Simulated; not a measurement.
# H4NF: structure and electronic properties

The task, for H4NF: find the equilibrium cell and compute bands, density of states and charges.

Computed with an electronic-structure code (DFT PBEsol, scalar-relativistic, plane waves, PAW, unless a step's input says otherwise).

## 1. Starting point

Symmetry: P6_3mc, No. 186, hexagonal system. Conventional cell: a = 4.436 Å, b = 4.436 Å, c = 7.158 Å, α = 90.00°, β = 90.00°, γ = 120.00°. Around H (site symmetry 3m) lie 1 N at 1.02 Å. H (site symmetry m) has 1 N at 1.02 Å as nearest neighbours. Around N (site symmetry 3m) lie 4 H at 1.02 Å. F (site symmetry 3m) is surrounded by 4 H at 1.65 to 1.70 Å.

Coordinates:

```xyz
12
Lattice="4.4360 0.0000 0.0000 -2.2180 3.8417 0.0000 0.0000 0.0000 7.1580" Properties=species:S:1:pos:R:3 pbc="T T T"
H     0.0000    2.5611    1.6521
H     2.2180    1.2806    5.2311
H     0.8315    2.0810    3.0164
H     3.0495    1.7606    6.5954
H     0.0000    3.5213    3.0164
H     1.3865    1.7606    6.5954
H    -0.8315    2.0810    3.0164
H     2.2180    0.3204    6.5954
N     0.0000    2.5611    2.6735
N     2.2180    1.2806    6.2525
F     0.0000    2.5611    0.0000
F     2.2180    1.2806    3.5790
```

The structure comes from the Crystallography Open Database.

## 2. Probe: one point at the start

Input file input.yaml:

```yaml
crystal:
  lattice:
    - [4.436, 0.0, 0.0]
    - [-2.218, 3.8416886912, 0.0]
    - [0.0, 0.0, 7.158]
  atoms:
    - { symbol: H, position: [0.3333333333, 0.6666666667, 0.2308] }
    - { symbol: H, position: [0.6666666667, 0.3333333333, 0.7308] }
    - { symbol: H, position: [0.4583, 0.5417, 0.4214] }
    - { symbol: H, position: [0.9166, 0.4583, 0.9214] }
    - { symbol: H, position: [0.4583, 0.9166, 0.4214] }
    - { symbol: H, position: [0.5417, 0.4583, 0.9214] }
    - { symbol: H, position: [0.0834, 0.5417, 0.4214] }
    - { symbol: H, position: [0.5417, 0.0834, 0.9214] }
    - { symbol: "N", position: [0.3333333333, 0.6666666667, 0.3735] }
    - { symbol: "N", position: [0.6666666667, 0.3333333333, 0.8735] }
    - { symbol: F, position: [0.3333333333, 0.6666666667, 0.0] }
    - { symbol: F, position: [0.6666666667, 0.3333333333, 0.5] }
basis:
  ecutwfc: 420
kpoints:
  mp_grid: { grid: [6, 6, 4] }
hamiltonian:
  xc: pbesol
scf:
  occupations: { method: gaussian, width: 0.1 }
output:
  forces: true
  stress: true
  eigenvalues: true
```

Run with:

```
dft run input.yaml --threads 4 --pin off --max-ram 10240MiB --backend cpu --events-out ev --progress --plain --runs-dir out
```

The program printed, cut to the lines that bear on the results:

```text
Warning: RAYON_NUM_THREADS=4 ignored (pool sized by the plan → 4); use --threads N
[...]
Pseudopotentials: kind: paw
Pseudopotential: H, paw, valence charge 1, recommended cutoff 420 eV (normal), H.paw
Pseudopotential: N, paw, valence charge 5, recommended cutoff 420 eV (normal), N.paw
Pseudopotential: F, paw, valence charge 7, recommended cutoff 420 eV (normal), F.paw
Functional definition: PBEsol
[...]
Crystal: 12 atoms, lattice volume = 121.985 Å³
Basis set: ecut = 420 eV, 2357 PW (Γ), exchange–correlation on 60×60×96 points (8 copies of the dense FFT grid, shifted against one another)
Bands: 28, of which v1, the nominal top of the filled ones, is band 16 counted from 1 (15 counted from 0)
Symmetry: 12 space group operations
[...]
E sigma→0 (E₀):  -2488.960566 eV
Fermi energy:    -0.230415 eV
[...]
--- Forces (eV/Å), atoms counted from 1 ---
  atom   1  H      0.00000000    -0.00000000    -1.39547122
  atom   2  H      0.00000000     0.00000000    -1.39547122
  atom   3  H      1.13243459    -0.65381142     0.45189737
  atom   4  H      1.13243459     0.65381142     0.45189737
  atom   5  H      0.00000000     1.30762284     0.45189737
  atom   6  H     -1.13243459     0.65381142     0.45189737
  atom   7  H     -1.13243459    -0.65381142     0.45189737
  atom   8  H      0.00000000    -1.30762284     0.45189737
[...]
--- Stress (GPa, compression-positive) ---
        3.918270       0.000000       0.000000
        0.000000       3.918270       0.000000
        0.000000       0.000000       4.374731
  P = ⅓ Tr σ = 4.0704 GPa (40.704 kbar)
--- Band table (eV; the first three rows and the last of 21) ---
[... band rows left out ...]
[...]
```

Wall time 3.1 s (4 threads of Intel Xeon at 2.50GHz (Skylake/Cascade Lake), shared host); peak memory 0.4 GiB.

Read-out: pressure 4.1 GPa, largest force 1.40 eV/Å, gap on this mesh 6.09 eV. Stress or forces are large, so a loose relaxation on a coarse mesh comes first.

## 3. A loose first relaxation

input.yaml: that of step 2 with these lines changed.

```diff
@@ -30 +30,6 @@
   eigenvalues: true
+relax:
+  adjacent_minimum: "off"
+  f_tol: 0.05
+  max_steps: 80
+  cell: { stress_tol: 0.5 }
```

Run with:

```
dft run input.yaml --threads 4 --pin off --max-ram 10240MiB --backend cpu --events-out ev --progress --plain --runs-dir out
```

The program printed:

```text
Warning: RAYON_NUM_THREADS=4 ignored (pool sized by the plan → 4); use --threads N
Engine: dft, x86_64-unknown-linux-gnu
[... 5 set-up lines as earlier in the session ...]
  exchange = pbesol_x
  correlation = pbesol_c
Crystal: 12 atoms, lattice volume = 121.985 Å³
Basis set: ecut = 420 eV, 2357 PW (Γ), exchange–correlation on 60×60×96 points (8 copies of the dense FFT grid, shifted against one another)
Bands: 28, of which v1, the nominal top of the filled ones, is band 16 counted from 1 (15 counted from 0)
[... 1 set-up line as earlier in the session ...]
Space group: P63mc (ITA 186), of the structure as read, at distance tolerance 5.0e-5 Å
k-points: 21 of 144 (time reversal used)
Non-local potential: H, projectors of the file, l = 0: 2, l = 1: 1
Non-local potential: N, projectors of the file, l = 0: 2, l = 1: 2, l = 2: 1
Non-local potential: F, projectors of the file, l = 0: 2, l = 1: 2, l = 2: 1
PAW form: soft (Blöchl's): semilocal exchange-correlation on the pseudo side does not see the compensation charge
PAW frozen core: N, regenerated for the run's functional, and the local potential with it (the file was generated under x = pbe(κ = 0.804, μ = 0.2195149727645171), c = pbe(β = 0.06672455060314922))
PAW frozen core: F, regenerated for the run's functional, and the local potential with it (the file was generated under x = pbe(κ = 0.804, μ = 0.2195149727645171), c = pbe(β = 0.06672455060314922))
PAW one-centre angular grid: H, 110 points (default); XC on 64 Gauss nodes
PAW one-centre angular grid: N, 110 points (default); XC on 64 Gauss nodes
PAW one-centre angular grid: F, 110 points (default); XC on 64 Gauss nodes
Initial density: superposition of atomic densities (neutral atoms: chi_scale 0, normalization atom), corrected by the library's trained network
Initial wavefunctions: pseudopotential atomic-orbital guess
Functional: x = pbesol(κ = 0.804, μ = 0.12345679012345678), c = pbesol(β = 0.046)
SCF iter   1: F=—  HF=-2488.972082 eV  |F-HF|=—  |Δ(HF+E_count)|=         —  Δρ=6.99e-3  dr2=3.57e-2  ethr=1.77e-3  ⟨swp⟩=6.1  Hψ=3006  notcnv=0  defer=15
preconditioner: auto → Resta (q_TF=auto, 2.183 Å⁻¹)  ε∞=2.1  [insulator: Δε(μ)=5.934 eV  Ē_g=18.182 eV  σ=0.100 eV  W_gap=1.00  n_scr=22 (ndim 8)  ℏωp=19.0 eV  f_vac=0.362  D(μ)=0.00/eV (n_scr^D=0)  ε∞_Penn≈2.1]
SCF iter   2: F=—  HF=-2488.960591 eV  |F-HF|=—  |Δ(HF+E_count)|=   1.15e-2  Δρ=2.58e-3  dr2=4.25e-3  ethr=1.11e-4  ⟨swp⟩=2.0  Hψ=1188  notcnv=0  defer=103
SCF iter   3: F=—  HF=-2488.960142 eV  |F-HF|=—  |Δ(HF+E_count)|=   4.49e-4  Δρ=9.98e-4  dr2=5.70e-4  ethr=1.33e-5  ⟨swp⟩=2.6  Hψ=818  notcnv=0  defer=103
SCF iter   4: F=—  HF=-2488.960428 eV  |F-HF|=—  |Δ(HF+E_count)|=   2.86e-4  Δρ=2.98e-4  dr2=7.90e-5  ethr=1.78e-6  ⟨swp⟩=3.0  Hψ=782  notcnv=0  defer=103
SCF iter   5: F=—  HF=-2488.960564 eV  |F-HF|=—  |Δ(HF+E_count)|=   1.36e-4  Δρ=5.92e-5  dr2=3.29e-6  ethr=2.47e-7  ⟨swp⟩=2.4  Hψ=775  notcnv=0  defer=103
SCF iter   6: F=—  HF=-2488.960566 eV  |F-HF|=—  |Δ(HF+E_count)|=   1.92e-6  Δρ=2.42e-5  dr2=5.08e-7  ethr=1.03e-8  ⟨swp⟩=2.0  Hψ=792  notcnv=0  defer=103
SCF iter   7: F=-2488.960566 eV  HF=-2488.960566 eV  |F-HF|=3.50e-8  |Δ(HF+E_count)|=   8.80e-8  Δρ=6.98e-6  dr2=4.13e-8  ethr=3.13e-10  ⟨swp⟩=9.8  Hψ=3034  notcnv=0
SCF 1 converged in 7 iterations: F = -2488.960566 eV  dr2 = 4.13e-8
relax step   1: F+E_penalty+E_count = -2488.96056585 eV  Δ(F+E_penalty+E_count) = +0.000e0 eV  max|allowed force component| = 1.395e0 eV/Å  Δτ_max = 0.0000 Å  P = +4.070 GPa  Ω = 121.985 Å³  (7 SCF iters, dr2 threshold 1.00e-7 eV, accepted)
Crystal: 12 atoms, lattice volume = 122.137 Å³
Initial density: handed on by an earlier stage of this run
Initial wavefunctions: those handed on with the density
iter 1 solved again at ethr=1.40e-4 eV; its pass at ethr=3.10e-3 eV (dr2=4.49e-2 eV) is discarded
SCF iter   1: F=—  HF=-2489.140766 eV  |F-HF|=—  |Δ(HF+E_count)|=         —  Δρ=7.08e-3  dr2=4.36e-2  ethr=1.40e-4  ⟨swp⟩=1.7  Hψ=2571  notcnv=0
preconditioner: auto → Resta (q_TF=auto, 2.182 Å⁻¹)  ε∞=2.1  [insulator: Δε(μ)=6.048 eV  Ē_g=18.043 eV  σ=0.100 eV  W_gap=1.00  n_scr=22 (ndim 8)  ℏωp=19.0 eV  f_vac=0.358  D(μ)=0.00/eV (n_scr^D=0)  ε∞_Penn≈2.1]
SCF iter   2: F=—  HF=-2489.129122 eV  |F-HF|=—  |Δ(HF+E_count)|=   1.16e-2  Δρ=1.97e-3  dr2=2.05e-3  ethr=1.36e-4  ⟨swp⟩=2.0  Hψ=1117  notcnv=0
SCF iter   3: F=—  HF=-2489.129252 eV  |F-HF|=—  |Δ(HF+E_count)|=   1.29e-4  Δρ=9.70e-4  dr2=5.23e-4  ethr=6.40e-6  ⟨swp⟩=1.0  Hψ=588  notcnv=0
SCF iter   4: F=—  HF=-2489.129458 eV  |F-HF|=—  |Δ(HF+E_count)|=   2.06e-4  Δρ=3.86e-4  dr2=1.13e-4  ethr=1.63e-6  ⟨swp⟩=3.0  Hψ=914  notcnv=0
SCF iter   5: F=—  HF=-2489.129430 eV  |F-HF|=—  |Δ(HF+E_count)|=   2.78e-5  Δρ=7.29e-5  dr2=4.22e-6  ethr=3.54e-7  ⟨swp⟩=2.0  Hψ=724  notcnv=0
SCF iter   6: F=-2489.129435 eV  HF=-2489.129435 eV  |F-HF|=3.77e-8  |Δ(HF+E_count)|=   4.83e-6  Δρ=1.41e-5  dr2=1.52e-7  ethr=3.75e-9  ⟨swp⟩=6.3  Hψ=2714  notcnv=0
SCF 2 converged in 6 iterations: F = -2489.129435 eV  dr2 = 1.52e-7
relax step   2: F+E_penalty+E_count = -2489.12943481 eV  Δ(F+E_penalty+E_count) = -1.689e-1 eV  max|allowed force component| = 5.007e-1 eV/Å  Δτ_max = 0.0228 Å  P = +1.145 GPa  Ω = 122.137 Å³  energy of the carried Pulay correction = -5.463e-4 eV  (6 SCF iters, dr2 threshold 1.20e-6 eV, accepted)
Crystal: 12 atoms, lattice volume = 120.174 Å³
Basis set: ecut = 420 eV, 2345 PW (Γ), exchange–correlation on 60×60×96 points (8 copies of the dense FFT grid, shifted against one another)
iter 1 solved again at ethr=3.22e-5 eV; its pass at ethr=3.10e-3 eV (dr2=1.03e-2 eV) is discarded
SCF iter   1: F=—  HF=-2489.172926 eV  |F-HF|=—  |Δ(HF+E_count)|=         —  Δρ=3.47e-3  dr2=1.02e-2  ethr=3.22e-5  ⟨swp⟩=1.2  Hψ=2800  notcnv=0
preconditioner: auto → Resta (q_TF=auto, 2.188 Å⁻¹)  ε∞=2.1  [insulator: Δε(μ)=6.106 eV  Ē_g=18.078 eV  σ=0.100 eV  W_gap=1.00  n_scr=22 (ndim 8)  ℏωp=19.2 eV  f_vac=0.347  D(μ)=0.00/eV (n_scr^D=0)  ε∞_Penn≈2.1]
SCF iter   2: F=—  HF=-2489.171095 eV  |F-HF|=—  |Δ(HF+E_count)|=   1.83e-3  Δρ=1.84e-3  dr2=2.10e-3  ethr=3.18e-5  ⟨swp⟩=2.7  Hψ=907  notcnv=0
SCF iter   3: F=—  HF=-2489.170960 eV  |F-HF|=—  |Δ(HF+E_count)|=   1.36e-4  Δρ=6.73e-4  dr2=5.41e-4  ethr=6.57e-6  ⟨swp⟩=2.4  Hψ=820  notcnv=0
SCF iter   4: F=—  HF=-2489.171017 eV  |F-HF|=—  |Δ(HF+E_count)|=   5.68e-5  Δρ=2.99e-4  dr2=7.98e-5  ethr=1.69e-6  ⟨swp⟩=2.9  Hψ=833  notcnv=0
SCF iter   5: F=—  HF=-2489.171011 eV  |F-HF|=—  |Δ(HF+E_count)|=   5.94e-6  Δρ=6.80e-5  dr2=2.99e-6  ethr=2.50e-7  ⟨swp⟩=2.6  Hψ=959  notcnv=0
SCF iter   6: F=-2489.171016 eV  HF=-2489.171015 eV  |F-HF|=5.71e-8  |Δ(HF+E_count)|=   4.92e-6  Δρ=5.37e-6  dr2=3.15e-8  ethr=3.75e-9  ⟨swp⟩=6.3  Hψ=2720  notcnv=0
SCF 3 converged in 6 iterations: F = -2489.171016 eV  dr2 = 3.15e-8
relax step   3: F+E_penalty+E_count = -2489.17101554 eV  Δ(F+E_penalty+E_count) = -4.158e-2 eV  max|allowed force component| = 6.523e-2 eV/Å  Δτ_max = 0.0197 Å  P = +0.175 GPa  Ω = 120.174 Å³  energy of the carried Pulay correction = +6.559e-3 eV  (6 SCF iters, dr2 threshold 1.20e-6 eV, accepted)
Crystal: 12 atoms, lattice volume = 120.129 Å³
iter 1 solved again at ethr=5.61e-7 eV; its pass at ethr=3.10e-3 eV (dr2=1.79e-4 eV) is discarded
SCF iter   1: F=—  HF=-2489.171708 eV  |F-HF|=—  |Δ(HF+E_count)|=         —  Δρ=4.94e-4  dr2=1.84e-4  ethr=5.61e-7  ⟨swp⟩=2.6  Hψ=2416  notcnv=0
preconditioner: auto → Resta (q_TF=auto, 2.188 Å⁻¹)  ε∞=2.1  [insulator: Δε(μ)=6.173 eV  Ē_g=18.102 eV  σ=0.100 eV  W_gap=1.00  n_scr=22 (ndim 8)  ℏωp=19.2 eV  f_vac=0.351  D(μ)=0.00/eV (n_scr^D=0)  ε∞_Penn≈2.1]
SCF iter   2: F=—  HF=-2489.171722 eV  |F-HF|=—  |Δ(HF+E_count)|=   1.44e-5  Δρ=1.66e-4  dr2=1.39e-5  ethr=5.61e-7  ⟨swp⟩=2.0  Hψ=861  notcnv=0
SCF iter   3: F=—  HF=-2489.171724 eV  |F-HF|=—  |Δ(HF+E_count)|=   1.53e-6  Δρ=7.53e-5  dr2=3.35e-6  ethr=4.33e-8  ⟨swp⟩=1.0  Hψ=588  notcnv=0
SCF iter   4: F=-2489.171725 eV  HF=-2489.171725 eV  |F-HF|=4.72e-8  |Δ(HF+E_count)|=   8.61e-7  Δρ=7.83e-6  dr2=3.22e-8  ethr=8.31e-10  ⟨swp⟩=3.7  Hψ=2282  notcnv=0
SCF 4 converged in 4 iterations: F = -2489.171725 eV  dr2 = 3.22e-8
relax step   4: F+E_penalty+E_count = -2489.17172490 eV  Δ(F+E_penalty+E_count) = -7.094e-4 eV  max|allowed force component| = 1.669e-2 eV/Å  Δτ_max = 0.0025 Å  P = -0.005 GPa  Ω = 120.129 Å³  energy of the carried Pulay correction = +6.727e-3 eV  (4 SCF iters, dr2 threshold 2.66e-7 eV, accepted)
Initial wavefunctions: pseudopotential atomic-orbital guess (no wavefunctions were taken with the density)
iter 1 solved again at ethr=4.26e-8 eV; its pass at ethr=3.10e-3 eV (dr2=1.36e-5 eV) is discarded
SCF iter   1: F=—  HF=-2489.165268 eV  |F-HF|=—  |Δ(HF+E_count)|=         —  Δρ=1.31e-4  dr2=2.79e-6  ethr=4.26e-8  ⟨swp⟩=3.3  Hψ=4436  notcnv=0
preconditioner: auto → Resta (q_TF=auto, 2.188 Å⁻¹)  ε∞=2.1  [insulator: Δε(μ)=6.179 eV  Ē_g=18.107 eV  σ=0.100 eV  W_gap=1.00  n_scr=22 (ndim 8)  ℏωp=19.2 eV  f_vac=0.352  D(μ)=0.00/eV (n_scr^D=0)  ε∞_Penn≈2.1]
SCF iter   2: F=—  HF=-2489.165325 eV  |F-HF|=—  |Δ(HF+E_count)|=   5.78e-5  Δρ=5.93e-5  dr2=7.96e-7  ethr=8.73e-9  ⟨swp⟩=2.0  Hψ=924  notcnv=0
SCF iter   3: F=—  HF=-2489.165326 eV  |F-HF|=—  |Δ(HF+E_count)|=   8.17e-7  Δρ=2.61e-5  dr2=1.34e-7  ethr=2.49e-9  ⟨swp⟩=2.7  Hψ=760  notcnv=0
SCF iter   4: F=-2489.165326 eV  HF=-2489.165326 eV  |F-HF|=6.21e-9  |Δ(HF+E_count)|=   1.40e-7  Δρ=3.64e-6  dr2=1.05e-8  ethr=3.75e-11  ⟨swp⟩=4.5  Hψ=2534  notcnv=0
SCF 5 converged in 4 iterations: F = -2489.165326 eV  dr2 = 1.05e-8
relax step   5: F+E_penalty+E_count = -2489.16532640 eV  Δ(F+E_penalty+E_count) = +6.398e-3 eV  max|allowed force component| = 1.573e-2 eV/Å  Δτ_max = 0.0000 Å  P = -0.097 GPa  Ω = 120.129 Å³  stress off target by 9.87e-2 GPa  SCF on the basis re-selected at this cell (its energy is not comparable with the rows above)  (4 SCF iters)
basis re-selected at this cell: Δ(F+E_penalty+E_count) = +6.398e-3 eV, ΔP = -0.092 GPa vs the last step (what re-selecting the basis moved, of the pressure what is left beyond the Pulay correction that the steps carried, after the strain that the cell walked since its last selection, with what the two solves' SCF thresholds leave and, on support functions, any second-order correction that the steps lacked; it is no measure of the basis error at this ecutwfc). This SCF's stress stands 9.87e-2 GPa from its target on what of the cell is left free (relax.cell.stress_tol is 5.00e-1 GPa) and its largest allowed force component is 1.57e-2 eV/Å (relax.f_tol is 5.00e-2 eV/Å): within both
SCF converged after 4 iterations
Free energy (F): -2489.165326 eV
Harris-Foulkes:  -2489.165326 eV  (|F-HF|=6.21e-9)
Internal energy: -2489.165326 eV  (E = F + TS)
E sigma→0 (E₀):  -2489.165326 eV
Fermi energy:    -0.219232 eV
--- Per-component energies (eV) ---
  E_band       = -303.965286
  E_kinetic    = 785.054619
  E_local      = -2673.671466  (includes V_loc(G=0)·N_el)
  E_nonlocal   = 252.304133
  E_hartree    = 976.771326
  E_xc         = -345.344826
  E_vxc        = -444.396008  (∫ρ·V_xc dr)
  E_paw        = -637.880119  (= ΣΔE_a)
  E_vpaw       = -176.793751  (= ΣTr[D̂ρ^β])
  E_aug_tail   = -0.005002  (compensation charges beyond the density's cutoff)
  E_ewald      = -846.535075
  E_core_change = 0.141083  (= ΣΔE_core)
  E_smearing   = -0.000000  (= −TS)
  E_closure    = 0.000000  (closes the sum)
  Σ components = -2489.165326   (vs F -2489.165326, Δ=0.00e0)
--- Forces (eV/Å), atoms counted from 1 ---
  atom   1  H      0.00000000    -0.00000000     0.01573163
  atom   2  H      0.00000000    -0.00000000     0.01573163
  atom   3  H      0.00675723    -0.00390129    -0.00054908
  atom   4  H      0.00675723     0.00390129    -0.00054908
  atom   5  H     -0.00000000     0.00780257    -0.00054908
  atom   6  H     -0.00675723     0.00390129    -0.00054908
  atom   7  H     -0.00675723    -0.00390129    -0.00054908
  atom   8  H      0.00000000    -0.00780257    -0.00054908
  atom   9  N      0.00000000     0.00000000    -0.00693729
  atom  10  N     -0.00000000    -0.00000000    -0.00693729
  atom  11  F      0.00000000     0.00000000    -0.00715325
  atom  12  F     -0.00000000    -0.00000000    -0.00715325
  max |Σ_I F_I| component: 1.23e-5 eV/Å
--- Stress (GPa, compression-positive) ---
       -0.098744       0.000000       0.000000
        0.000000      -0.098744       0.000000
        0.000000       0.000000      -0.092527
  P = ⅓ Tr σ = -0.0967 GPa (-0.967 kbar)
--- Band table (eV; the first three rows and the last of 21) ---
  k-point 0: bands = ["-22.6197", "-22.5236", "-18.1670", "-17.9860", "-8.1359", "-8.1359", "-7.9859", "-7.9859", "-7.9830", "-7.9647", "-3.8805", "-3.8093", "-3.8093", "-3.7846", "-3.5934", "-3.5934", "2.8699", "5.5674", "6.2472", "9.3314", "9.3787", "9.3787", "9.6518", "9.6518", "10.3108", "10.5031", "10.5031", "12.2299"]
  k-point 1: bands = ["-22.6060", "-22.5381", "-18.1407", "-18.0126", "-8.1149", "-8.1149", "-8.0089", "-8.0089", "-7.9705", "-7.9578", "-3.8970", "-3.8311", "-3.7772", "-3.7772", "-3.6246", "-3.6246", "3.1513", "4.8184", "7.0598", "9.0987", "9.4085", "9.4085", "9.6008", "9.6008", "10.6091", "10.7358", "10.7358", "11.7804"]
  k-point 2: bands = ["-22.5724", "-22.5724", "-18.0767", "-18.0767", "-8.0627", "-8.0627", "-8.0627", "-8.0627", "-7.9541", "-7.9541", "-3.8946", "-3.8946", "-3.7004", "-3.7004", "-3.7004", "-3.7004", "3.8790", "3.8790", "8.2148", "8.2148", "9.4948", "9.4948", "9.4948", "9.4948", "11.1994", "11.1994", "11.3591", "11.3591"]
  k-point 20: bands = ["-22.5015", "-22.5015", "-18.2121", "-18.2121", "-8.3343", "-8.3343", "-8.1747", "-8.1747", "-7.6780", "-7.6780", "-4.1636", "-4.1636", "-3.4926", "-3.4926", "-3.4275", "-3.4275", "5.9310", "5.9310", "6.9475", "6.9475", "7.6842", "7.6842", "9.7393", "9.7393", "9.7793", "9.7793", "10.9409", "10.9409"]
--- Relaxed structure (4 steps of the walk, 4 accepted, 1 SCFs on fresh bases) ---
  F+E_penalty+E_count = -2489.16532640 eV   max|allowed force component| = 1.573e-2 eV/Å   (the final SCF, on the basis selected at the relaxed cell)
  cell:  # Å, volume = 120.1286 Å³
    - [4.407150498207677, -5.742164565214815e-35, 7.464813934779259e-34]
    - [-2.2035752491038383, 3.8167042897490933, -5.224265083245686e-34]
    - [1.2045342232882076e-33, -2.7796943614343257e-34, 7.141673850237987]
  atoms:
    - { symbol: H, position: [0.33333333333333326, 0.6666666666666665, 0.22603501442588045] }
    - { symbol: H, position: [0.6666666666666665, 0.33333333333333326, 0.7260350144258806] }
    - { symbol: H, position: [0.4638477753510612, 0.5361522246489386, 0.42341175102157846] }
    - { symbol: H, position: [0.9276955507021226, 0.4638477753510612, 0.9234117510215784] }
    - { symbol: H, position: [0.4638477753510612, 0.9276955507021224, 0.42341175102157846] }
    - { symbol: H, position: [0.5361522246489386, 0.4638477753510612, 0.9234117510215784] }
    - { symbol: H, position: [0.07230444929787744, 0.5361522246489386, 0.42341175102157846] }
    - { symbol: H, position: [0.5361522246489386, 0.07230444929787745, 0.9234117510215784] }
    - { symbol: N, position: [0.33333333333333326, 0.6666666666666665, 0.37417754910860035] }
    - { symbol: N, position: [0.6666666666666665, 0.33333333333333326, 0.8741775491086003] }
    - { symbol: F, position: [0.33333333333333326, 0.6666666666666665, -0.0019478165992161632] }
    - { symbol: F, position: [0.6666666666666665, 0.33333333333333326, 0.4980521834007837] }
```

Wall time 19 s (4 threads of Intel Xeon at 2.50GHz (Skylake/Cascade Lake), shared host); peak memory 0.45 GiB.

Step by step:

| step | energy from step 1 (eV/cell) | largest force component (eV/Å) | pressure (GPa) | volume (Å³) |
| --- | --- | --- | --- | --- |
| 1 | 0.0000 | 1.3955 | 4.07 | 121.98 |
| 2 | -0.1689 | 0.5007 | 1.15 | 122.14 |
| 3 | -0.2104 | 0.0652 | 0.18 | 120.17 |
| 4 | -0.2112 | 0.0167 | 0.00 | 120.13 |
| 5 | -0.2048 | 0.0157 | -0.10 | 120.13 |

Step 1 is the start. Step 5 repeats the geometry before it on a plane-wave basis chosen anew for that cell, so its energy need not be comparable with the rows above.

|  | before | after | change |
| --- | --- | --- | --- |
| a (Å) | 4.436 | 4.407 | -0.7 % |
| b (Å) | 4.436 | 4.407 | -0.7 % |
| c (Å) | 7.158 | 7.142 | -0.2 % |
| volume (Å³/atom) | 10.17 | 10.01 | -1.5 % |
| shortest distance (Å) | 1.020 | 1.056 | +3.6 % |
| space group (0.01 Å) | P6_3mc | P6_3mc | same |

Forces and stress were held to the start's 12 operations: a distortion of lower symmetry was not tested.

(Part 1 of 3 ends here.)
